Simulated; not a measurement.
**Sn: stress in a strained cell**

Sn is deformed so: equal xx and yy strain of +3 %. What stress and forces result, by LAPW, PAW and all-electron datasets made for the crystal?

Method: DFT PBEsol, scalar-relativistic.

### Step 1. The starting structure

It takes space group I4/mmm (No. 139, tetragonal). Conventional cell: a = 3.182 Å, b = 3.182 Å, c = 5.831 Å, α = 90.00°, β = 90.00°, γ = 90.00°. Sn (site symmetry 4/mmm) is surrounded by 4 Sn at 3.18 Å.

Coordinates:

```cif
data_structure
_symmetry_space_group_name_H-M 'I4/mmm'
_symmetry_Int_Tables_number 139
_cell_length_a 3.1815
_cell_length_b 3.1815
_cell_length_c 5.8313
_cell_angle_alpha 90.000
_cell_angle_beta 90.000
_cell_angle_gamma 90.000
_cell_volume 59.02
loop_
_atom_site_label
_atom_site_type_symbol
_atom_site_symmetry_multiplicity
_atom_site_Wyckoff_symbol
_atom_site_fract_x
_atom_site_fract_y
_atom_site_fract_z
_atom_site_occupancy
Sn1 Sn 2 a 0.00000 0.00000 0.00000 1
```

The file gives the conventional cell by its symmetry; the runs use the cell typed in the input.

### Step 2. After the deformation

Space group I4/mmm before, I4/mmm after.

### Step 3. All-electron LAPW

input.yaml

```yaml
crystal:
  lattice:
    - [-1.6384725, 1.6384725, 2.91565]
    - [1.6384725, -1.6384725, 2.91565]
    - [1.6384725, 1.6384725, -2.91565]
  atoms:
    - { symbol: Sn, position: [0.0, 0.0, 0.0] }
kpoints:
  mp_grid: { grid: [18, 18, 18] }
  band_path:
    path:
      - [0.0, 0.0, 0.0]
      - [0.0, 0.0, 0.5]
      - [0.25, 0.25, 0.25]
      - [0.0, 0.5, 0.0]
      - [0.0, 0.0, 0.0]
      - [0.5, 0.5, -0.5]
      - [0.3289491654, 0.6710508346, -0.3289491654]
      - [-0.3289491654, 0.3289491654, 0.3289491654]
      - [0.0, 0.0, 0.0]
    npoints: 5
scf:
  occupations: { method: fermi_dirac, width: 0.03 }
hamiltonian:
  xc: pbesol
  pseudopotentials: { kind: all_electron, lapw: { basis_error: 0.001 } }
output:
  forces: true
  stress: true
  eigenvalues: true
```

On the command line:

```console
> dft run input.yaml --threads 1 --pin off --max-ram 3072MiB --backend cpu --events-out ev --progress --plain --runs-dir out
```

The program printed (excerpt; [...] marks lines left out):

```text
LAPW: plane waves up to 6.714 Å⁻¹, error target 1.0e-3 eV per atom; small_component_spin mean_spin; Sn in spheres of 1.638 Å, 22 of its electrons in bands, Dirac shells []
[...]
Pseudopotentials: kind: all_electron
Pseudopotential: Sn, LAPW, valence charge 22, Koelling and Harmon's equation, gaussian nucleus
Functional definition: PBEsol
[...]
Crystal: 1 atoms, lattice volume = 31.309 Å³
Basis set: ecut = 171.73700326020727 eV, 155 PW (Γ), FFT grids on a1+a3, a2+a3, a3, exchange–correlation at level 2
Bands: 15, of which v1, the nominal top of the filled ones, is band 11 counted from 1 (10 counted from 0)
Symmetry: 16 space group operations
Space group: I4/mmm (ITA 139), of the structure as read, at distance tolerance 3.2e-5 Å
k-points: 480 of 5832
[...]
SCF iter   1: F=—  HF=-168014.891908 eV  |F-HF|=—  |Δ(HF+E_count)|=         —  Δρ=6.36e-3  dr2=1.16e-2  ethr=5.24e-5  ⟨swp⟩=3.3  Hψ=50793  notcnv=0
[...]
SCF iter   8: F=-168014.877138 eV  HF=-168014.877138 eV  |F-HF|=2.44e-9  |Δ(HF+E_count)|=   5.36e-9  Δρ=4.39e-6  dr2=5.52e-9  ethr=5.33e-10  ⟨swp⟩=2.0  Hψ=20678  notcnv=0
[...]
NSCF: frozen V_eff on 41 k-points
SCF converged after 8 iterations
Free energy (F): -168014.877138 eV
[...]
E sigma→0 (E₀):  -168014.876147 eV
Entropy (-TS):   -0.001981 eV (-1.981 meV/atom)
Fermi energy:    11.325057 eV
[...]
--- Forces (eV/Å), atoms counted from 1 ---
  atom   1  Sn    -0.00000000     0.00000000     0.00000000
[...]
--- Stress (GPa, compression-positive) ---
       -5.563356       0.000000       0.000000
        0.000000      -5.563356       0.000000
        0.000000       0.000000      -6.749999
  P = ⅓ Tr σ = -5.9589 GPa (-59.589 kbar)
--- Band table (eV; the first three rows and the last of 480) ---
  k-point 0: bands = ["-117.9453", "-73.7919", "-73.7655", "-73.7655", "-10.1930", "-10.1291", "-10.0712", "-10.0712", "-10.0018", "1.1104", "17.0189", "18.0658", "18.0658", "21.9697", "22.1113"]
[...]
```

It took 32 s on 1 thread of Arm Neoverse V1, shared host; peak memory 0.51 GiB.

Result: pressure -5.96 GPa; no gap.

### Step 4. Frozen-core PAW

input.yaml

```yaml
crystal:
  lattice:
    - [-1.6384725, 1.6384725, 2.91565]
    - [1.6384725, -1.6384725, 2.91565]
    - [1.6384725, 1.6384725, -2.91565]
  atoms:
    - { symbol: Sn, position: [0.0, 0.0, 0.0] }
kpoints:
  mp_grid: { grid: [18, 18, 18] }
scf:
  occupations: { method: fermi_dirac, width: 0.03 }
hamiltonian:
  xc: pbesol
  pseudopotentials: { kind: paw }
output:
  forces: true
  stress: true
  eigenvalues: true
  efg: { contact_densities: true }
```

On the command line:

```console
> dft run input.yaml --threads 1 --pin off --max-ram 3072MiB --backend cpu --events-out ev --progress --plain --runs-dir out
```

The program printed (excerpt; [...] marks lines left out):

```text
Sn: output.efg is read without spin–orbit coupling, which moves field gradients at and beside such atoms by some per cent and up to a factor of two; PAW files take it under magnetization.noncollinear and magnetization.spin_orbit
[...]
Pseudopotentials: kind: paw
Pseudopotential: Sn, paw, valence charge 14, recommended cutoff 420 eV (normal)
[... 1 set-up line as earlier in the session ...]
[...]
Crystal: 1 atoms, lattice volume = 31.309 Å³
Basis set: ecut = 420 eV, 605 PW (Γ), exchange–correlation on 50×50×50 points (8 copies of the dense FFT grid, shifted against one another)
Bands: 11, of which v1, the nominal top of the filled ones, is band 7 counted from 1 (6 counted from 0)
[... 2 set-up lines as earlier in the session ...]
k-points: 480 of 5832
[...]
SCF converged after 6 iterations
Free energy (F): -5949.629402 eV
[...]
E sigma→0 (E₀):  -5949.628412 eV
Entropy (-TS):   -0.001980 eV (-1.980 meV/atom)
Fermi energy:    8.774693 eV
[...]
--- Forces (eV/Å), atoms counted from 1 ---
  atom   1  Sn     0.00000000     0.00000000     0.00000000
[...]
--- Stress (GPa, compression-positive) ---
       -5.564872      -0.000000      -0.000000
       -0.000000      -5.564872      -0.000000
        0.000000       0.000000      -6.756494
  P = ⅓ Tr σ = -5.9621 GPa (-59.621 kbar)
--- PAW observables at the nuclei: V_zz in 10²¹ V/m², potentials from the cell's mean, atoms counted from 1 ---
  atom   1  Sn V_zz =    +6.824771   η = 0.0000   by run symmetry: allowed
            electrostatic potential = -8171.956926 V   contact ρ = 1234656.152010 e/Å³
--- Band table (eV; the first three rows and the last of 480) ---
  k-point 0: bands = ["-12.7454", "-12.6844", "-12.6257", "-12.6257", "-12.5542", "-1.4402", "14.4678", "15.5163", "15.5163", "19.4199", "19.5611"]
[...]
```

It took 10 s on 1 thread of Arm Neoverse V1, shared host; peak memory 0.46 GiB.

Read from it: pressure -5.96 GPa; no gap; Vzz Sn 6.82 (η = 0.00) (10²¹ V/m²).

### Step 5. Datasets made for this crystal

input.yaml: that of step 4 with these lines changed.

```diff
@@ -13,3 +13,3 @@
   xc: pbesol
-  pseudopotentials: { kind: paw }
+  pseudopotentials: { kind: all_electron, datasets: crystal }
 output:
```

On the command line:

```console
> dft run input.yaml --threads 1 --pin off --max-ram 3072MiB --backend cpu --events-out ev --progress --plain --runs-dir out
```

The program printed (excerpt; [...] marks lines left out):

```text
[...]
Sn: output.efg is read without spin–orbit coupling, which moves field gradients at and beside such atoms by some per cent and up to a factor of two; PAW files take it under magnetization.noncollinear and magnetization.spin_orbit
[...]
[... 1 set-up line as earlier in the session ...]
Pseudopotential: Sn, paw, valence charge 14, recommended cutoff 240 eV (normal), Koelling and Harmon's equation, gaussian nucleus
[... 1 set-up line as earlier in the session ...]
[...]
Crystal: 1 atoms, lattice volume = 31.309 Å³
Basis set: ecut = 240 eV, 263 PW (Γ), exchange–correlation on 40×40×40 points (8 copies of the dense FFT grid, shifted against one another)
Bands: 11, of which v1, the nominal top of the filled ones, is band 7 counted from 1 (6 counted from 0)
[... 2 set-up lines as earlier in the session ...]
k-points: 480 of 5832
[...]
In the spheres:  the bands' charges fall short by 1.5e-6 e at most (sound up to 1e-3)
Fermi energy:    11.325067 eV
[...]
  The terms above E_closure are by the made datasets' own strengths, without shells solved beside the bands.
--- Forces (eV/Å), atoms counted from 1 ---
  atom   1  Sn     0.00000000     0.00000000     0.00000000
[...]
--- Stress (GPa, compression-positive) ---
       -5.564769       0.000000       0.000000
        0.000000      -5.564769       0.000000
        0.000000      -0.000000      -6.751750
  P = ⅓ Tr σ = -5.9604 GPa (-59.604 kbar)
--- PAW observables at the nuclei: V_zz in 10²¹ V/m², potentials from the cell's mean, atoms counted from 1 ---
  atom   1  Sn V_zz =    +6.971402   η = 0.0000   by run symmetry: allowed
            electrostatic potential = -8170.047799 V   contact ρ = 1234556.136634 e/Å³
--- Band table (eV; the first three rows and the last of 480) ---
  k-point 0: bands = ["-10.1935", "-10.1285", "-10.0708", "-10.0708", "-10.0022", "1.1104", "17.0191", "18.0657", "18.0657", "21.9696"]
[...]
```

It took 37 s on 1 thread of Arm Neoverse V1, shared host; peak memory 0.56 GiB.

Result: pressure -5.96 GPa; no gap; Vzz Sn 6.97 (η = 0.00) (10²¹ V/m²).

### Step 6. Stress and forces compared

Stress (GPa, compression positive):

| method | xx | yy | zz | yz | xz | xy |
| --- | --- | --- | --- | --- | --- | --- |
| LAPW | -5.56 | -5.56 | -6.75 | 0.00 | 0.00 | 0.00 |
| PAW | -5.56 | -5.56 | -6.76 | 0.00 | 0.00 | 0.00 |
| crystal datasets | -5.56 | -5.56 | -6.75 | 0.00 | 0.00 | 0.00 |

| method | pressure (GPa) | Vzz Sn (10²¹ V/m²) | SCF cycles, all passes |
| --- | --- | --- | --- |
| LAPW | -5.96 | – | 8 |
| PAW | -5.96 | 6.82 | 6 |
| crystal datasets | -5.96 | 6.97 | 8 |

### Step 7. Outcome

```
                                 quantity                                              value
                                 pressure  LAPW -5.96, PAW -5.96, crystal datasets -5.96 GPa
largest shear or deviatoric stress (LAPW)                                           0.79 GPa
```

**Reading.** The largest part of the stress beyond the pressure is 0.79 GPa in size, in the zz component. No run of the undeformed cell stands beside it, so the pressure holds what the given cell had before the change. PAW: stress within 0.01 GPa of LAPW. Crystal datasets: stress within 0.01 GPa of LAPW.
